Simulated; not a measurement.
# CrO2 (P-42_1m): test of the smearing width from a Python script

How much does the smearing width move the energy of CrO2 (P-42_1m)? A script is to give a test of the smearing width; the system is CrO2 (P-42_1m).

All numbers are computed with an electronic-structure code through its Python package. Level of theory: DFT PBEsol, plane waves, PAW.

## Step 1: The structure

It takes space group P-42_1m (No. 113, tetragonal). Conventional cell: a = 4.471 Å, b = 4.471 Å, c = 2.995 Å, α = 90.00°, β = 90.00°, γ = 90.00°. Around Cr (site symmetry 2mm) lie 6 O at 1.89 to 1.99 Å. Around O (site symmetry m) lie 3 Cr at 1.89 to 1.99 Å.

The script holds or builds the structure itself.

## Step 2: The script

File cro2.py:

```python
# -*- coding: utf-8 -*-
"""Smearing width test for CrO2."""

import dft
import matplotlib.pyplot as plt
import numpy as np

vectors = np.array([
    [4.47134, 0.0, 0.0],
    [0.0, 4.47134, 0.0],
    [0.0, 0.0, 2.99518],
])
cell = (
    dft.Lattice.of(vectors)
    .atom("Cr", [0.0, 0.5, 0.23845])
    .atom("Cr", [0.5, 0.0, 0.76155])
    .atom("O", [0.70171, 0.20171, 0.25362])
    .atom("O", [0.29829, 0.79829, 0.25362])
    .atom("O", [0.20171, 0.29829, 0.74638])
    .atom("O", [0.79829, 0.70171, 0.74638])
    .moments(Cr=3)
)

base = (
    cell.calculation()
    .functional("PBEsol")
    .kpoints(4, 4, 6, center="monkhorst-pack")
    .spin("collinear")
    .scf(tolerance=1e-06)
)

rows = []
for value in [0.25, 0.15, 0.1, 0.05, 0.025]:
    data = base.occupations("fermi_dirac", width=value).run().report
    rows.append((value, data["free_energy_ev"] / len(data["lattice"]["sites"]), data["n_iterations"], data["magnetization_mub"], data["n_kpoints"]))

print("  width (eV)   F/atom (eV)    iterations  moment (muB)      k-points")
for row in rows:
    print(f"{str(row[0]):>12s}  {row[1]:12.5f}  {row[2]:12d}  {row[3]:12.3f}  {row[4]:12d}")

# the last row is the reference
for row in rows[:-1]:
    shift = 1000 * (row[1] - rows[-1][1])
    print(f"{row[0]}: {shift:+.2f} meV/atom" + ("  (within 5 meV)" if abs(shift) < 5 else ""))
plt.figure(figsize=(4.5, 3))
plt.plot([str(row[0]) for row in rows], [1000 * (row[1] - rows[-1][1]) for row in rows], "o-")
plt.xlabel("width (eV)")
plt.ylabel("F - F(last) (meV/atom)")
plt.tight_layout()
plt.savefig("smear.png", dpi=100)
```

## Step 3: The calls as engine input

The engine receives this input (first run):

```yaml
crystal:
  lattice:
    - [4.47134, 0.0, 0.0]
    - [0.0, 4.47134, 0.0]
    - [0.0, 0.0, 2.99518]
  atoms:
    - { symbol: Cr, position: [0.0, 0.5, 0.23845] }
    - { symbol: Cr, position: [0.5, 0.0, 0.76155] }
    - { symbol: O, position: [0.70171, 0.20171, 0.25362] }
    - { symbol: O, position: [0.29829, 0.79829, 0.25362] }
    - { symbol: O, position: [0.20171, 0.29829, 0.74638] }
    - { symbol: O, position: [0.79829, 0.70171, 0.74638] }
kpoints:
  mp_grid:
    grid: [4, 4, 6]
    shift: [0.5, 0.5, 0.5]
hamiltonian:
  xc: pbesol
magnetization:
  spin_polarized: true
  per_species:
    Cr: 3.0
scf:
  convergence:
    dr2_threshold: 1.0e-06
  occupations:
    method: fermi_dirac
    width: 0.25
```

## Step 4: Launch

Run with:

```console
$ python cro2.py
```

The program printed:

```text
DeckWarning: basis.ecutwfc = 420 eV, auto-derived from the records' recommended cutoffs: set by Cr (normal level)
  width (eV)   F/atom (eV)    iterations  moment (muB)      k-points
        0.25   -1490.54211            12         3.936             9
        0.15   -1490.51733            12         3.996             9
         0.1   -1490.51087            12         4.000             9
        0.05   -1490.50722            11         4.000             9
       0.025   -1490.50631            11         4.000             9
0.25: -35.80 meV/atom
0.15: -11.02 meV/atom
0.1: -4.56 meV/atom  (within 5 meV)
0.05: -0.91 meV/atom  (within 5 meV)
```

(Warnings from the package without file and line.)

Run time: 24 s. Hardware: 1 thread of Arm Neoverse V2, shared host; peak memory 0.41 GiB.

## Step 5: Inputs of later runs

The engine's inputs for some of the other runs:

Run 2, against run 1:

```diff
@@ -28 +28 @@
-    width: 0.25
+    width: 0.15
```

Run 3, against run 1:

```diff
@@ -28 +28 @@
-    width: 0.25
+    width: 0.1
```

Run 5, against run 1:

```diff
@@ -28 +28 @@
-    width: 0.25
+    width: 0.025
```

Lines on the test bed's own set-up are left out of the output.

A comment line of the script is reworded here; the code is as run.

## Step 6: Run by run

From the records of these 5 runs:

| run | width (eV) | energy from run 5 (meV/atom) | the same at zero width (meV/atom) | moment (μB/cell) | SCF cycles | CPU time (s) |
| --- | --- | --- | --- | --- | --- | --- |
| 1 | 0.25 | -35.80 | 6.24 | 3.94 | 12 | 4.9 |
| 2 | 0.15 | -11.02 | 1.00 | 4.00 | 12 | 4.7 |
| 3 | 0.1 | -4.56 | 0.05 | 4.00 | 12 | 4.6 |
| 4 | 0.05 | -0.91 | 0.05 | 4.00 | 11 | 4.2 |
| 5 | 0.025 | 0.00 | 0.00 | 4.00 | 11 | 4.2 |

Energies are free energies F = E - TS of the smeared occupations. 

## Step 7: Results

| quantity | value |
| --- | --- |
| runs compared | 5 |
| last run but one, from the last | -0.91 meV/atom |
| within 5 meV/atom of the last run from | 0.1 |

**Reading.** Going from 0.025 to 0.25 eV changes F by -35.8 meV an atom. For a metal this k-point mesh is coarse: on a finer one energies can move by several to tens of meV an atom and pressures by half a GPa or more, differences at one mesh by less. The overall sign of a collinear moment is arbitrary, and semilocal functionals can give small moments to compounds that are paramagnetic. A Fermi-Dirac width this large means warm electrons, whose thermal share enters the free energy. The narrowest width needs the finest mesh, so the last row is no converged reference. Without a Hubbard U or exact exchange, semilocal functionals often make such 3d compounds metallic or too weakly gapped. The structure comes from a database of computed cells and needn't be a stable or known phase.
